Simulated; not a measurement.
# Molecular dynamics of Ca8H2NO8

Input file:

```yaml
crystal:
  lattice:
    - [6.926818, 0.0, 0.0]
    - [3.463409, 5.9988, 0.0]
    - [0.0, 0.0, 17.241792]
  atoms:
    - { symbol: Ca, position: [0.0, 0.0, 0.0579986] }
    - { symbol: O, position: [0.3333333, 0.8333333, 0.1400046] }
    - { symbol: Ca, position: [0.0, 0.5, 0.0579986] }
    - { symbol: O, position: [0.3333333, 0.3333333, 0.1400046] }
    - { symbol: Ca, position: [0.5, 0.0, 0.0579986] }
    - { symbol: O, position: [0.8333333, 0.8333333, 0.1400046] }
    - { symbol: Ca, position: [0.5, 0.5, 0.0579986] }
    - { symbol: O, position: [0.8333333, 0.3333333, 0.1400046] }
    - { symbol: Ca, position: [0.6666667, 0.6666667, 0.2220107] }
    - { symbol: O, position: [1.0, 0.5, 0.3040167] }
    - { symbol: Ca, position: [0.6666667, 0.1666667, 0.2220107] }
    - { symbol: O, position: [1.0, 0.0, 0.3040167] }
    - { symbol: Ca, position: [0.1666667, 0.6666667, 0.2220107] }
    - { symbol: O, position: [0.5, 0.5, 0.3040167] }
    - { symbol: Ca, position: [0.1666667, 0.1666667, 0.2220107] }
    - { symbol: O, position: [0.5, 0.0, 0.3040167] }
    - { symbol: "N", position: [0.2639362, 0.4972153, 0.4940855], spin: 1.0 }
    - { symbol: H, position: [0.2339525, 0.6247434, 0.5288846] }
    - { symbol: H, position: [0.2939199, 0.3696873, 0.5288846] }
magnetization:
  spin_polarized: true
basis:
  ecutwfc: 420.0
kpoints:
  mp_grid: { grid: [2, 2, 1] }
hamiltonian:
  xc: pbesol
scf:
  occupations: { method: fermi_dirac, width: 0.05 }
  lower_state_search: "off"
md:
  timestep: 0.5
  n_steps: 160
  ensemble: nve
  initial_velocities: zero
  seed: 218244
  initial_site_velocities:
    - { site: 16, velocity: [0.0, 0.0, -0.042503] }
    - { site: 17, velocity: [0.0, 0.0, -0.042503] }
    - { site: 18, velocity: [0.0, 0.0, -0.042503] }
  constraints: [{ sites: [0, 2, 4, 6] }]
```

Command:

```bash
$ dft run input.yaml --threads 2 --pin off --max-ram 5120MiB --backend cpu --events-out ev --progress --plain --runs-dir out
```

It starts from an unrelaxed structure (largest force component 2.57 eV/Å).

Output, in part (warnings, step lines):

```
md step     0: t =     0.00 fs  T =   773.6 K  F+E_penalty+E_count = -19250.81228698 eV  E_kin = 1.500002 eV  conserved = -19249.31228542 eV  (75 SCF iters)
md step     1: t =     0.50 fs  T =   778.9 K  F+E_penalty+E_count = -19250.82258744 eV  E_kin = 1.510123 eV  conserved = -19249.31246482 eV  (14 SCF iters)
md step     2: t =     1.00 fs  T =   791.8 K  F+E_penalty+E_count = -19250.84811923 eV  E_kin = 1.535218 eV  conserved = -19249.31290172 eV  (15 SCF iters)
md step     3: t =     1.50 fs  T =   809.1 K  F+E_penalty+E_count = -19250.88209641 eV  E_kin = 1.568730 eV  conserved = -19249.31336611 eV  (17 SCF iters)
md step     4: t =     2.00 fs  T =   827.0 K  F+E_penalty+E_count = -19250.91716344 eV  E_kin = 1.603510 eV  conserved = -19249.31365304 eV  (18 SCF iters)
md step     5: t =     2.50 fs  T =   843.2 K  F+E_penalty+E_count = -19250.94861196 eV  E_kin = 1.634936 eV  conserved = -19249.31367551 eV  (23 SCF iters)
md step     6: t =     3.00 fs  T =   857.4 K  F+E_penalty+E_count = -19250.97581413 eV  E_kin = 1.662344 eV  conserved = -19249.31346968 eV  (25 SCF iters)
md step     7: t =     3.50 fs  T =   870.9 K  F+E_penalty+E_count = -19251.00172574 eV  E_kin = 1.688578 eV  conserved = -19249.31314762 eV  (39 SCF iters)
[... lines left out ...]
Error: SIGTERM received: cancelled by the caller after 11 completed SCF iterations
```

The steps, from the saved trajectory:

```
time (fs)  T (K)  potential energy less start (eV)  conserved less start (meV/atom)
        0    774                             0.000                             0.00
        2    827                            -0.105                            -0.07
        4    886                            -0.220                            -0.06
        6   1007                            -0.454                            -0.05
        8   1199                            -0.827                            -0.10
       10   1389                            -1.194                            -0.03
       12   1672                            -1.744                            -0.10
       14   1962                            -2.305                            -0.07
       16   2294                            -2.949                            -0.04
       18   2704                            -3.746                            -0.13
       20   3103                            -4.517                            -0.08
       22   3557                            -5.400                            -0.16
       24   3952                            -6.165                            -0.14
       26   4292                            -6.824                            -0.11
       28   4615                            -7.451                            -0.18
       30   4827                            -7.861                            -0.11
       32   5025                            -8.247                            -0.15
       34   5166                            -8.519                            -0.13
       36   5257                            -8.694                            -0.09
       38   5359                            -8.894                            -0.23
       40   5382                            -8.939                            -0.19
       42   5402                            -8.978                            -0.19
       44   5422                            -9.016                            -0.19
       46   5437                            -9.044                            -0.16
       48   5490                            -9.149                            -0.25
       50   5443                            -9.058                            -0.20
       52   5373                            -8.921                            -0.21
       54   5288                            -8.757                            -0.21
       56   5196                            -8.577                            -0.15
       58   5234                            -8.652                            -0.19
```

The calculation hadn't finished when its time ran out. The conserved energy stayed within 0.27 meV per atom of its start (net change -0.18 meV per atom), so the integration is sound. The run was cut off by its time limit. A run of 0.059 ps of so small a system gives no equilibrium averages. Limits of this set-up: coarse k mesh, thin slab, slab without dipole correction, a typed lattice constant that wasn't relaxed here.

Mean squared displacements from the first frame to the last: Ca 0.18 Å², O 2.17 Å², N 6.46 Å², H 7.11 Å².

Last frame:

```xyz
19
Lattice="6.9268 0.0000 0.0000 3.4634 5.9988 0.0000 0.0000 0.0000 17.2418" Properties=species:S:1:pos:R:3
Ca 0.000 0.000 1.000
O 5.196 5.005 0.901
Ca 1.732 2.999 1.000
O 3.462 1.995 0.901
Ca 3.463 0.000 1.000
O 8.658 5.003 0.894
Ca 5.195 2.999 1.000
O 6.928 1.995 0.909
Ca 6.935 4.017 4.426
O 8.623 3.002 3.758
Ca 5.196 0.991 4.431
O 6.924 0.003 3.833
Ca 3.451 3.987 4.449
O 5.225 2.999 3.794
Ca 1.731 1.003 4.426
O 3.463 0.009 3.853
N 3.543 2.999 5.977
H 4.005 3.417 6.773
H 3.574 2.025 6.213
```

Run time: 67 min on 2 threads of Intel(R) Xeon(R) Platinum 8488C (Sapphire Rapids) (shared host), peak memory 1.9 GiB.
